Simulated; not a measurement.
**LaSi3Pt: elastic constants**

Aim: for LaSi3Pt, relax the cell, tighten the relaxation for response calculations and compute the elastic constants.

Computed with an electronic-structure code (DFT PBE, scalar-relativistic, plane waves, PAW, unless a step's input says otherwise).

**The experiment to reproduce.**

Powder diffraction on polycrystalline material gives the cell. Rietveld refinement of X-ray data yields $a = 4.3467$ Å and $c = 9.6335$ Å [2]. A second study, which fitted both X-ray and neutron patterns, puts the room-temperature cell edges at 4.3474(2) Å for $a$ and 9.6368(6) Å for $c$, with a few impurity peaks present [1]. The two cells differ by 0.0007 Å in $a$ and 0.0033 Å in $c$, which is less than 0.1 % in either direction.

Specific heat, measured on an arc-melted and annealed polycrystal, shows a bulk superconducting transition at $T_c = 1.52(6)$ K [1]. A fit of $\gamma T + \beta T^3$ to the zero-field data above $T_c$ gives $\gamma = 4.41(4)$ mJ/(mol K$^2$) per formula unit and a Debye temperature of 344(2) K [1]. The latter reflects the low-temperature $T^3$ term, counted over all five atoms of the formula unit, and is not an average over the whole phonon spectrum. The authors find their data compatible with weakly coupled, fully gapped superconductivity [1].

Relative to a static band calculation, thermal expansion slightly enlarges the room-temperature cell, while electron-phonon coupling, estimated at $\lambda \sim 0.47$ [1], raises $\gamma$ by nearly half over its bare value.

Sources

[1] "Investigations of the superconducting states of noncentrosymmetric LaPdSi3 and LaPtSi3" (2014, arXiv:1402.4961)
[2] "Magnetic properties of EuPtSi$_3$ single crystals" (2009, arXiv:0910.3517)

Compared below:

From “Investigations of the superconducting states of noncentrosymmetric LaPdSi3 and LaPtSi3”, 2014, arxiv:1402.4961, for a powder of LaSi3Pt: debye temperature 344 ± 2 K.

From “Magnetic properties of EuPtSi3 single crystals”, 2009, arxiv:0910.3517, for a powder of LaSi3Pt: lattice constant a 4.3467 Å; lattice constant c 9.6335 Å.

The results are compared with them further down.

## Step 1: The structure to begin with

Symmetry: I4mm, No. 107, tetragonal system. Conventional cell: a = 4.347 Å, b = 4.347 Å, c = 9.637 Å, α = 90.00°, β = 90.00°, γ = 90.00°. La (site symmetry 4mm) has 12 Si at 3.15 to 3.34 Å and 5 Pt at 3.37 to 3.40 Å as nearest neighbours. Around Si (site symmetry 2mm) lie 2 Pt at 2.43 Å and 2 Si at 2.54 Å and 4 La at 3.15 to 3.34 Å. Si (site symmetry 4mm) is surrounded by 1 Pt at 2.41 Å and 4 Si at 2.54 Å and 4 La at 3.22 Å. Pt (site symmetry 4mm) has 5 Si at 2.41 to 2.43 Å as nearest neighbours.

Structure file:

```xyz
5
Lattice="-2.1737 2.1737 4.8184 2.1737 -2.1737 4.8184 2.1737 2.1737 -4.8184" Properties=species:S:1:pos:R:3 pbc="T T T"
La    0.0000    0.0000    5.7866
Si    0.0000    2.1737    3.5106
Si    2.1737    0.0000    3.5106
Si    0.0000    0.0000    0.0028
Pt    0.0000    0.0000    2.4165
```

## Step 2: A first look at the start

input.yaml reads:

```yaml
crystal:
  lattice:
    - [-2.1737, 2.1737, 4.8184]
    - [2.1737, -2.1737, 4.8184]
    - [2.1737, 2.1737, -4.8184]
  atoms:
    - { symbol: La, position: [0.60046875, 0.60046875, 0.0] }
    - { symbol: Si, position: [0.86429234, 0.36429234, 0.5] }
    - { symbol: Si, position: [0.36429234, 0.86429234, 0.5] }
    - { symbol: Si, position: [0.00028791, 0.00028791, 0.0] }
    - { symbol: Pt, position: [0.25075665, 0.25075665, 0.0] }
basis:
  ecutwfc: 420
kpoints:
  mp_grid: { grid: [6, 6, 6] }
hamiltonian:
  xc: pbe
scf:
  occupations: { method: gaussian, width: 0.1 }
output:
  forces: true
  stress: true
  eigenvalues: true
```

On the command line:

```
$ dft run input.yaml --threads 2 --pin off --max-ram 5120MiB --backend cpu --events-out ev --progress --plain --runs-dir out
```

What it wrote (excerpt; [...] marks lines left out):

```text
[...]
SCF converged after 7 iterations
Free energy (F): -20684.749340 eV
[...]
E sigma→0 (E₀):  -20684.741190 eV
Entropy (-TS):   -0.016299 eV (-3.260 meV/atom)
Fermi energy:    13.551122 eV
[...]
--- Forces (eV/Å), atoms counted from 1 ---
  atom   1  La     0.00000000     0.00000000     0.12532015
  atom   2  Si     0.00000000     0.00000000    -0.01036347
  atom   3  Si     0.00000000    -0.00000000    -0.01036347
  atom   4  Si     0.00000000    -0.00000000    -0.18526485
  atom   5  Pt     0.00000000     0.00000000     0.08063286
[...]
--- Stress (GPa, compression-positive) ---
        2.198447      -0.000000       0.000000
       -0.000000       2.198447      -0.000000
        0.000000       0.000000       2.510314
  P = ⅓ Tr σ = 2.3024 GPa (23.024 kbar)
--- Band table (eV; the first three rows and the last of 30) ---
  k-point 0: bands = ["-85.8279", "-40.0681", "-40.0458", "-40.0458", "-18.9983", "-2.9786", "-2.7285", "-2.7285", "1.5202", "6.3970", "6.6891", "7.7110", "7.7110", "9.2074", "9.2895", "9.7928", "10.0023", "10.9584", "10.9584", "13.3587", "13.3587", "14.1730", "14.4112", "15.4771", [...]
[...]
```

Wall time 2.8 s (2 threads of Intel Xeon Platinum 8488C (Sapphire Rapids), shared host); peak memory 0.45 GiB.

Read-out: pressure 2.3 GPa, largest force 0.19 eV/Å, gap on this mesh none (metal). By this gap the next run takes a mesh of 12×12×12.

(Part 1 of 4 ends here.)
